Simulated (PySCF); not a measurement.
# Ways to converge the SCF of I

Aim: find out which solver settings change the answer for I.

Program: PySCF 2.14.0. Level of theory: method and basis as typed in the scripts. These are calculated values, not measurements.

4 further runs of the same task are left out: 1 for a known fault of the program, 3 that didn't finish.

## (1) The atom

I: 1 atom, charge 0, spin multiplicity 2.

## (2) Base script

File input.py:

```python
from pyscf import gto, dft

mol = gto.M(
    atom='I 0 0 0',
    basis='x2c-svpall',
    charge=0,
    spin=1,
    symmetry=True,
    verbose=4,
)
mf = dft.ROKS(mol, xc='b3pw91')
mf = mf.sfx2c1e()
mf.kernel()
mf.analyze()
print('orbital energies (hartree):', mf.mo_energy[..., max(0, mol.nelec[1]-3):mol.nelec[0]+3].round(4))
```

Run with:

```
> OMP_NUM_THREADS=1 python input.py
```

The log of this run is left out.

In short: E(SCF) = -7115.138731 Eh, 6 cycles.

## (3) Convergence threshold 1e-11 hartree

Edit 1 changes convergence threshold: default → 1e-11 hartree.

input.py: that of step 2 with these lines changed.

```diff
@@ -12,2 +12,3 @@
 mf = mf.sfx2c1e()
+mf.conv_tol = 1e-11
 mf.kernel()
```

Run with:

```
> OMP_NUM_THREADS=1 python input.py
```

The log of the run:

```text
PySCF version 2.14.0

[INPUT] verbose = 4
[INPUT] num. atoms = 1
[INPUT] num. electrons = 53
[INPUT] charge = 0
[INPUT] spin (= nelec alpha-beta = 2S) = 1
[INPUT] symmetry True subgroup None
[INPUT] Mole.unit = angstrom
[INPUT] Symbol           X                Y                Z      unit          X                Y                Z       unit  Magmom
[INPUT]  1 I      0.000000000000   0.000000000000   0.000000000000 AA    0.000000000000   0.000000000000   0.000000000000 Bohr   0.0

nuclear repulsion = 0
point group symmetry = SO3
symmetry origin: [0. 0. 0.]
symmetry axis x: [1. 0. 0.]
symmetry axis y: [0. 1. 0.]
symmetry axis z: [0. 0. 1.]
num. orbitals of irrep s+0 = 6
num. orbitals of irrep p-1 = 5
num. orbitals of irrep p+0 = 5
num. orbitals of irrep p+1 = 5
num. orbitals of irrep d-2 = 3
num. orbitals of irrep d-1 = 3
num. orbitals of irrep d+0 = 3
num. orbitals of irrep d+1 = 3
num. orbitals of irrep d+2 = 3
number of shells = 3
number of NR pGTOs = 105
number of NR cGTOs = 36
basis = x2c-svpall
ecp = {}

******** <class 'pyscf.x2c.sfx2c1e.sfX2C1eSymAdaptedROKS'> ********
method = sfX2C1eSymAdaptedROKS
initial guess = minao
damping factor = 0
level_shift factor = 0
DIIS = <class 'pyscf.scf.diis.CDIIS'>
diis_start_cycle = 1
diis_space = 8
diis_damp = 0
SCF conv_tol = 1e-11
SCF conv_tol_grad = None
SCF max_cycles = 50
direct_scf = True
direct_scf_tol = 1e-13
num. doubly occ = 26  num. singly occ = 1
XC library pyscf.dft.libxc version 7.0.0
    S. Lehtola, C. Steigemann, M. J.T. Oliveira, and M. A.L. Marques.,  SoftwareX 7, 1–5 (2018)
XC functionals = b3pw91
    A. D. Becke.,  J. Chem. Phys. 98, 5648 (1993)
radial grids:
    Treutler-Ahlrichs [JCP 102, 346 (1995); DOI:10.1063/1.469408] (M4) radial grids

becke partition: Becke, JCP 88, 2547 (1988); DOI:10.1063/1.454033
pruning grids: <function nwchem_prune>
grids dens level: 3
symmetrized grids: True
atomic radii adjust function: <function treutler_atomic_radii_adjust>
small_rho_cutoff = 0

******** <class 'pyscf.x2c.sfx2c1e.SpinFreeX2CHelper'> ********
approx = 1e
xuncontract = 1
Freeze 0 electrons in irreps []
    53 free electrons in irreps s+0 p-1 p+0 p+1 d-2 d-1 d+0 d+1 d+2
Set gradient conv threshold to 3.16228e-06
tot grids = 21960
init E= -7114.97453792994
HOMO (p-1) = -0.304186800713835  LUMO (s+0) = 0.194374689269624
cycle= 1 E= -7115.13766457698  delta_E= -0.163  |g|= 0.0617  |ddm|= 0.98
HOMO (p-1) = -0.262435415212602  LUMO (s+0) = 0.220416022158719
cycle= 2 E= -7115.13844249366  delta_E= -0.000778  |g|= 0.0339  |ddm|= 0.158
HOMO (p-1) = -0.271120850013936  LUMO (s+0) = 0.214266514169935
cycle= 3 E= -7115.13873089895  delta_E= -0.000288  |g|= 0.000658  |ddm|= 0.0568
HOMO (p-1) = -0.270985634683443  LUMO (s+0) = 0.214283267087489
cycle= 4 E= -7115.13873109319  delta_E= -1.94e-07  |g|= 6.58e-05  |ddm|= 0.0014
HOMO (p-1) = -0.27095543649514  LUMO (s+0) = 0.214300716457889
cycle= 5 E= -7115.13873109459  delta_E= -1.4e-09  |g|= 3.36e-06  |ddm|= 0.00013
HOMO (p-1) = -0.270957040601597  LUMO (s+0) = 0.214299623174555
cycle= 6 E= -7115.1387310946  delta_E= -5.46e-12  |g|= 6.15e-09  |ddm|= 6.97e-06
HOMO (p-1) = -0.270957036750572  LUMO (s+0) = 0.214299625104538
Extra cycle  E= -7115.13873109459  delta_E= 1.82e-12  |g|= 2.61e-09  |ddm|= 1.69e-08
converged SCF energy = -7115.13873109459
**** SCF Summaries ****
Total Energy =                       -7115.138731094593822
Nuclear Repulsion Energy =               0.000000000000000
One-electron Energy =                -9750.279896096029915
Two-electron Energy =                 2635.141165001436548
Two-electron Coulomb Energy =         2818.479521899085739
DFT Exchange-Correlation Energy =     -183.338356897649248
Wave-function symmetry = SO3
occupancy for each irrep:    s+0  p-1  p+0  p+1  d-2  d-1  d+0  d+1  d+2
double occ                     5    3    4    4    2    2    2    2    2
single occ                     0    1    0    0    0    0    0    0    0
**** MO energy ****
                          Roothaan           | alpha              | beta
MO #1   (s+0 #1 ) energy= -1212.77531837154  | -1212.77597567585  | -1212.77466106723  occ= 2
MO #2   (s+0 #2 ) energy= -188.166296957902  | -188.166691629653  | -188.165902286152  occ= 2
MO #3   (p-1 #1 ) energy= -169.04628942798   | -169.047715496497  | -169.044863359464  occ= 2
MO #4   (p+1 #1 ) energy= -169.04385659278   | -169.044121983526  | -169.043591202036  occ= 2
MO #5   (p+0 #1 ) energy= -169.043850279999  | -169.044115670804  | -169.043584889195  occ= 2
MO #6   (s+0 #3 ) energy= -38.3467709415693  | -38.3474716826759  | -38.3460702004624  occ= 2
MO #7   (p-1 #2 ) energy= -32.1021077521859  | -32.1039641345905  | -32.1002513697813  occ= 2
MO #8   (p+1 #2 ) energy= -32.0945241326647  | -32.0948916915706  | -32.0941565737589  occ= 2
MO #9   (p+0 #2 ) energy= -32.0945111541427  | -32.0948787134761  | -32.0941435948094  occ= 2
MO #10  (d-2 #1 ) energy= -22.6591319329566  | -22.6600182249898  | -22.6582456409235  occ= 2
MO #11  (d+2 #1 ) energy= -22.6591309642064  | -22.6600179345479  | -22.6582439938648  occ= 2
MO #12  (d-1 #1 ) energy= -22.6591240466117  | -22.660010339932   | -22.6582377532915  occ= 2
MO #13  (d+0 #1 ) energy= -22.6555602554786  | -22.6559986978469  | -22.6551218131104  occ= 2
MO #14  (d+1 #1 ) energy= -22.6537828259302  | -22.6539970137166  | -22.6535686381437  occ= 2
MO #15  (s+0 #4 ) energy= -6.88383718209202  | -6.88572277553219  | -6.88195158865162  occ= 2
MO #16  (p-1 #3 ) energy= -4.91107437011493  | -4.91544166294637  | -4.90670707728345  occ= 2
MO #17  (p+1 #3 ) energy= -4.89068657921109  | -4.89154891306887  | -4.88982424535334  occ= 2
MO #18  (p+0 #3 ) energy= -4.8906764120281   | -4.89153874447721  | -4.88981407957903  occ= 2
MO #19  (d-2 #2 ) energy= -1.96561319748698  | -1.9689047457823   | -1.96232164919167  occ= 2
MO #20  (d-1 #2 ) energy= -1.96560734690969  | -1.96889888080984  | -1.96231581300954  occ= 2
MO #21  (d+2 #2 ) energy= -1.96552634941026  | -1.96891492818022  | -1.9621377706403   occ= 2
MO #22  (d+0 #2 ) energy= -1.95385065740798  | -1.95546827182462  | -1.95223304299136  occ= 2
MO #23  (d+1 #2 ) energy= -1.9480187645439   | -1.94875177092533  | -1.94728575816248  occ= 2
MO #24  (s+0 #5 ) energy= -0.68895824448792  | -0.707039386682817 | -0.670877102292976 occ= 2
MO #25  (p+0 #4 ) energy= -0.280340550144865 | -0.287214875015537 | -0.273466225274162 occ= 2
MO #26  (p+1 #4 ) energy= -0.280338992763694 | -0.287213362420548 | -0.273464623106837 occ= 2
MO #27  (p-1 #4 ) energy= -0.270957036750572 | -0.330578950630671 | -0.211335122978763 occ= 1
MO #28  (s+0 #6 ) energy= 0.214299625104538  | 0.20651720609432   | 0.222082044114782  occ= 0
MO #29  (d-1 #3 ) energy= 0.335379329504382  | 0.316640858933924  | 0.354117800074848  occ= 0
MO #30  (d-2 #3 ) energy= 0.335381616754844  | 0.316643005551453  | 0.354120227958231  occ= 0
MO #31  (d+2 #3 ) energy= 0.338014169192346  | 0.316997220529251  | 0.359031117855438  occ= 0
MO #32  (d+0 #3 ) energy= 0.346594595618246  | 0.33713486797025   | 0.356054323266241  occ= 0
MO #33  (d+1 #3 ) energy= 0.350887015544282  | 0.347206801480353  | 0.354567229608213  occ= 0
MO #34  (p-1 #5 ) energy= 0.497124549773063  | 0.478162873619414  | 0.516086226034857  occ= 0
MO #35  (p+0 #5 ) energy= 0.513669871645084  | 0.509778485138054  | 0.517561258152102  occ= 0
MO #36  (p+1 #5 ) energy= 0.513670763378184  | 0.509779352452676  | 0.517562174303698  occ= 0
 ** Mulliken pop on meta-lowdin orthogonal AOs  **
 ** Mulliken pop  **
pop of  0 I 1s            2.00000
pop of  0 I 2s            2.00000
pop of  0 I 3s            2.00000
pop of  0 I 4s            2.00000
pop of  0 I 5s            1.99774
pop of  0 I 6s            0.00226
pop of  0 I 2px           2.00000
pop of  0 I 2py           2.00000
pop of  0 I 2pz           2.00000
pop of  0 I 3px           2.00000
pop of  0 I 3py           2.00000
pop of  0 I 3pz           2.00000
pop of  0 I 4px           2.00000
pop of  0 I 4py           2.00000
pop of  0 I 4pz           2.00000
pop of  0 I 5px           1.99956
pop of  0 I 5py           0.99909
pop of  0 I 5pz           1.99956
pop of  0 I 6px           0.00044
pop of  0 I 6py           0.00092
pop of  0 I 6pz           0.00044
pop of  0 I 3dxy          2.00000
pop of  0 I 3dyz          2.00000
pop of  0 I 3dz^2         2.00000
pop of  0 I 3dxz          2.00000
pop of  0 I 3dx2-y2       2.00000
pop of  0 I 4dxy          1.99999
pop of  0 I 4dyz          1.99999
pop of  0 I 4dz^2         2.00000
pop of  0 I 4dxz          2.00000
pop of  0 I 4dx2-y2       2.00000
pop of  0 I 5dxy          0.00001
pop of  0 I 5dyz          0.00001
pop of  0 I 5dz^2         0.00000
pop of  0 I 5dxz          0.00000
pop of  0 I 5dx2-y2       0.00001
 ** Mulliken atomic charges  **
charge of    0I =      0.00000
Dipole moment(X, Y, Z, Debye):  0.00000,  0.00000,  0.00000
orbital energies (hartree): [-0.689  -0.2803 -0.2803 -0.271   0.2143  0.3354  0.3354]
```

It took 1.7 s on 1 thread of Arm Neoverse V2, shared host.

This run: E(SCF) = -7115.138731 Eh (no change), 6 cycles.

## (4) Convergence threshold 1e-16 hartree

Edit 2 changes convergence threshold: default → 1e-16 hartree.

input.py: that of step 2 with these lines changed.

```diff
@@ -12,2 +12,3 @@
 mf = mf.sfx2c1e()
+mf.conv_tol = 1e-16
 mf.kernel()
```

Run with:

```
> OMP_NUM_THREADS=1 python input.py
```

The log of the run:

```text
[... 42 set-up lines left out, the same as in an earlier log ...]
SCF conv_tol = 1e-16
[... 24 set-up lines left out, the same as in an earlier log ...]
Set gradient conv threshold to 1e-08
[... 1 set-up line left out, the same as in an earlier log ...]
init E= -7114.97453792994
HOMO (p-1) = -0.304186800713835  LUMO (s+0) = 0.194374689269624
cycle= 1 E= -7115.13766457698  delta_E= -0.163  |g|= 0.0617  |ddm|= 0.98
HOMO (p-1) = -0.262435415212602  LUMO (s+0) = 0.220416022158719
cycle= 2 E= -7115.13844249366  delta_E= -0.000778  |g|= 0.0339  |ddm|= 0.158
HOMO (p-1) = -0.271120850013936  LUMO (s+0) = 0.214266514169935
cycle= 3 E= -7115.13873089895  delta_E= -0.000288  |g|= 0.000658  |ddm|= 0.0568
HOMO (p-1) = -0.270985634683443  LUMO (s+0) = 0.214283267087489
cycle= 4 E= -7115.13873109319  delta_E= -1.94e-07  |g|= 6.58e-05  |ddm|= 0.0014
HOMO (p-1) = -0.27095543649514  LUMO (s+0) = 0.214300716457889
cycle= 5 E= -7115.13873109459  delta_E= -1.4e-09  |g|= 3.36e-06  |ddm|= 0.00013
HOMO (p-1) = -0.270957040601597  LUMO (s+0) = 0.214299623174555
cycle= 6 E= -7115.1387310946  delta_E= -5.46e-12  |g|= 6.15e-09  |ddm|= 6.97e-06
HOMO (p-1) = -0.270957037556258  LUMO (s+0) = 0.214299624538121
cycle= 7 E= -7115.1387310946  delta_E= -1.82e-12  |g|= 3.93e-10  |ddm|= 1.63e-08
HOMO (p-1) = -0.270957037647837  LUMO (s+0) = 0.214299624464167
cycle= 8 E= -7115.1387310946  delta_E= 1.82e-12  |g|= 2.1e-10  |ddm|= 7.1e-10
HOMO (p-1) = -0.270957037692046  LUMO (s+0) = 0.214299624432777
cycle= 9 E= -7115.1387310946  delta_E= -3.64e-12  |g|= 1.36e-10  |ddm|= 2.22e-10
HOMO (p-1) = -0.270957037727048  LUMO (s+0) = 0.214299624408937
cycle= 10 E= -7115.1387310946  delta_E=    0  |g|= 8.91e-11  |ddm|= 1.41e-10
HOMO (p-1) = -0.270957037765089  LUMO (s+0) = 0.214299624374455
Extra cycle  E= -7115.1387310946  delta_E= 3.64e-12  |g|= 2.81e-11  |ddm|= 4.36e-10
converged SCF energy = -7115.1387310946
**** SCF Summaries ****
Total Energy =                       -7115.138731094595641
Nuclear Repulsion Energy =               0.000000000000000
One-electron Energy =                -9750.279896166281105
Two-electron Energy =                 2635.141165071685464
Two-electron Coulomb Energy =         2818.479521971468785
DFT Exchange-Correlation Energy =     -183.338356899783292
Wave-function symmetry = SO3
occupancy for each irrep:    s+0  p-1  p+0  p+1  d-2  d-1  d+0  d+1  d+2
double occ                     5    3    4    4    2    2    2    2    2
single occ                     0    1    0    0    0    0    0    0    0
**** MO energy ****
                          Roothaan           | alpha              | beta
MO #1   (s+0 #1 ) energy= -1212.77531837416  | -1212.77597567847  | -1212.77466106986  occ= 2
MO #2   (s+0 #2 ) energy= -188.166296960433  | -188.16669163218   | -188.165902288686  occ= 2
MO #3   (p-1 #1 ) energy= -169.046289430526  | -169.047715499033  | -169.044863362019  occ= 2
MO #4   (p+1 #1 ) energy= -169.043856595316  | -169.04412198606   | -169.043591204573  occ= 2
MO #5   (p+0 #1 ) energy= -169.043850282542  | -169.044115673345  | -169.04358489174   occ= 2
MO #6   (s+0 #3 ) energy= -38.3467709439974  | -38.3474716850992  | -38.3460702028957  occ= 2
MO #7   (p-1 #2 ) energy= -32.1021077546187  | -32.1039641370102  | -32.1002513722272  occ= 2
MO #8   (p+1 #2 ) energy= -32.0945241350767  | -32.09489169398    | -32.0941565761735  occ= 2
MO #9   (p+0 #2 ) energy= -32.0945111565747  | -32.0948787159055  | -32.0941435972439  occ= 2
MO #10  (d-2 #1 ) energy= -22.6591319353863  | -22.6600182274133  | -22.6582456433594  occ= 2
MO #11  (d+2 #1 ) energy= -22.6591309666366  | -22.6600179369718  | -22.6582439963013  occ= 2
MO #12  (d-1 #1 ) energy= -22.6591240490575  | -22.6600103423715  | -22.6582377557435  occ= 2
MO #13  (d+0 #1 ) energy= -22.6555602579209  | -22.655998700286   | -22.6551218155558  occ= 2
MO #14  (d+1 #1 ) energy= -22.6537828283622  | -22.6539970161472  | -22.6535686405773  occ= 2
MO #15  (s+0 #4 ) energy= -6.88383718433175  | -6.88572277775955  | -6.88195159090404  occ= 2
MO #16  (p-1 #3 ) energy= -4.91107437232195  | -4.91544166512477  | -4.90670707951919  occ= 2
MO #17  (p+1 #3 ) energy= -4.8906865813938   | -4.89154891524584  | -4.88982424754175  occ= 2
MO #18  (p+0 #3 ) energy= -4.89067641426074  | -4.89153874670415  | -4.88981408181732  occ= 2
MO #19  (d-2 #2 ) energy= -1.96561319958825  | -1.96890474786388  | -1.96232165131262  occ= 2
MO #20  (d-1 #2 ) energy= -1.96560734905164  | -1.9688988829323   | -1.962315815171    occ= 2
MO #21  (d+2 #2 ) energy= -1.96552635150493  | -1.96891493025486  | -1.962137772755    occ= 2
MO #22  (d+0 #2 ) energy= -1.95385065955692  | -1.95546827396377  | -1.95223304515006  occ= 2
MO #23  (d+1 #2 ) energy= -1.94801876667897  | -1.94875177305583  | -1.94728576030211  occ= 2
MO #24  (s+0 #5 ) energy= -0.688958245735783 | -0.707039387888028 | -0.670877103583625 occ= 2
MO #25  (p+0 #4 ) energy= -0.280340551099269 | -0.287214875964378 | -0.273466226234164 occ= 2
MO #26  (p+1 #4 ) energy= -0.280338993712053 | -0.287213363364161 | -0.273464624059914 occ= 2
MO #27  (p-1 #4 ) energy= -0.270957037765089 | -0.330578951545251 | -0.211335123985673 occ= 1
MO #28  (s+0 #6 ) energy= 0.214299624374455  | 0.206517205338211  | 0.22208204341071   occ= 0
MO #29  (d-1 #3 ) energy= 0.335379328601417  | 0.316640858027103  | 0.354117799175726  occ= 0
MO #30  (d-2 #3 ) energy= 0.33538161587318   | 0.316643004664231  | 0.354120227082131  occ= 0
MO #31  (d+2 #3 ) energy= 0.338014168309366  | 0.316997219641029  | 0.359031116977701  occ= 0
MO #32  (d+0 #3 ) energy= 0.346594594714584  | 0.337134867064738  | 0.356054322364424  occ= 0
MO #33  (d+1 #3 ) energy= 0.350887014648408  | 0.34720680058435   | 0.354567228712463  occ= 0
MO #34  (p-1 #5 ) energy= 0.497124548934518  | 0.478162872756355  | 0.516086225113452  occ= 0
MO #35  (p+0 #5 ) energy= 0.513669870741748  | 0.509778484237234  | 0.517561257246269  occ= 0
MO #36  (p+1 #5 ) energy= 0.513670762491528  | 0.50977935156741   | 0.517562173415653  occ= 0
 ** Mulliken pop on meta-lowdin orthogonal AOs  **
 ** Mulliken pop  **
pop of  0 I 1s            2.00000
pop of  0 I 2s            2.00000
pop of  0 I 3s            2.00000
pop of  0 I 4s            2.00000
pop of  0 I 5s            1.99774
pop of  0 I 6s            0.00226
pop of  0 I 2px           2.00000
pop of  0 I 2py           2.00000
pop of  0 I 2pz           2.00000
pop of  0 I 3px           2.00000
pop of  0 I 3py           2.00000
pop of  0 I 3pz           2.00000
pop of  0 I 4px           2.00000
pop of  0 I 4py           2.00000
pop of  0 I 4pz           2.00000
pop of  0 I 5px           1.99956
pop of  0 I 5py           0.99909
pop of  0 I 5pz           1.99956
pop of  0 I 6px           0.00044
pop of  0 I 6py           0.00092
pop of  0 I 6pz           0.00044
pop of  0 I 3dxy          2.00000
pop of  0 I 3dyz          2.00000
pop of  0 I 3dz^2         2.00000
pop of  0 I 3dxz          2.00000
pop of  0 I 3dx2-y2       2.00000
pop of  0 I 4dxy          1.99999
pop of  0 I 4dyz          1.99999
pop of  0 I 4dz^2         2.00000
pop of  0 I 4dxz          2.00000
pop of  0 I 4dx2-y2       2.00000
pop of  0 I 5dxy          0.00001
pop of  0 I 5dyz          0.00001
pop of  0 I 5dz^2         0.00000
pop of  0 I 5dxz          0.00000
pop of  0 I 5dx2-y2       0.00001
 ** Mulliken atomic charges  **
charge of    0I =      0.00000
Dipole moment(X, Y, Z, Debye):  0.00000,  0.00000,  0.00000
orbital energies (hartree): [-0.689  -0.2803 -0.2803 -0.271   0.2143  0.3354  0.3354]
```

It took 2.1 s on 1 thread of Arm Neoverse V2, shared host.

This run: E(SCF) = -7115.138731 Eh (no change), 10 cycles.

[end of part 1 of 2]
